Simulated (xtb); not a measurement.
**GFN1-xTB run of CH2Br2 (SMILES BrCBr)**

Wanted: an optimisation with harmonic vibrations of CH2Br2. 

The results are computed with xtb 6.7.1 later snapshot.

5 further runs of the same task are left out: 5 set aside as unsound or not needed.

### Step 1. Starting point

CH2Br2 has 5 atoms, charge 0, and is taken as a singlet. As SMILES, `BrCBr`. The coordinates come from a GFN2-xTB relaxation. The run starts from this shape.

Bond lengths: Br1–C2 1.941 Å, C2–Br3 1.938 Å, C2–H4 1.088 Å, C2–H5 1.088 Å. Angles: Br1–C2–Br3 112.2°, Br1–C2–H4 108.2°, Br1–C2–H5 108.2°, Br3–C2–H4 108.4°, Br3–C2–H5 108.2°, H4–C2–H5 111.8°.

### Step 2. An optimisation with harmonic vibrations at GFN1-xTB

Input file .CHRG:

```
0
```

Input file .UHF:

```
0
```

Input file geom.xyz:

```xyz
5
start
Br    -0.570180    -0.887910     1.509030
C     -0.110680     0.132110    -0.076630
Br     1.624310    -0.358870    -0.786140
H     -0.084750     1.185440     0.193320
H     -0.858700    -0.070760    -0.839580
```

Launch:

```console
$ xtb geom.xyz --ohess vtight --gfn 1 > geom.out
```

What values should one expect? Wanted: total energy at the end; dipole moment; HOMO energy; LUMO energy; HOMO–LUMO gap; dispersion energy; lowest harmonic wavenumber; highest harmonic wavenumber; zero-point energy.

**Answer.** As computed:

At GFN1-xTB:

```
                   quantity         value
    total energy at the end  -10.93609 Eh
              dipole moment        1.79 D
                HOMO energy     -11.76 eV
                LUMO energy      -7.27 eV
              HOMO–LUMO gap       4.49 eV
          dispersion energy  -4.00 kJ/mol
 lowest harmonic wavenumber      159 cm⁻¹
highest harmonic wavenumber     3113 cm⁻¹
          zero-point energy   72.7 kJ/mol
```

What this shows: At the final geometry: Bond lengths: Br1–C2 1.946 Å, C2–Br3 1.946 Å, C2–H4 1.083 Å, C2–H5 1.083 Å. Angles: Br1–C2–Br3 113.0°, Br1–C2–H4 108.4°, Br1–C2–H5 108.4°, Br3–C2–H4 108.4°, Br3–C2–H5 108.4°, H4–C2–H5 110.3°. All 9 modes are real, so the shape is a minimum at this level. Mulliken charges run from -0.08 on Br1 to +0.09 on C2. Experiment gives 1.43 D for the dipole moment (NIST CCCBDB), so the computed value is 0.36 D (25 %) too high.

**Sources of the measured values.**

From NIST CCCBDB, for the gas: dipole moment 1.43 D.

Run time: the xtb run behind this (5 atoms in its input) took 0.11 s of wall time on one thread of Arm Neoverse V2. The host was shared with other jobs, which can slow a run.
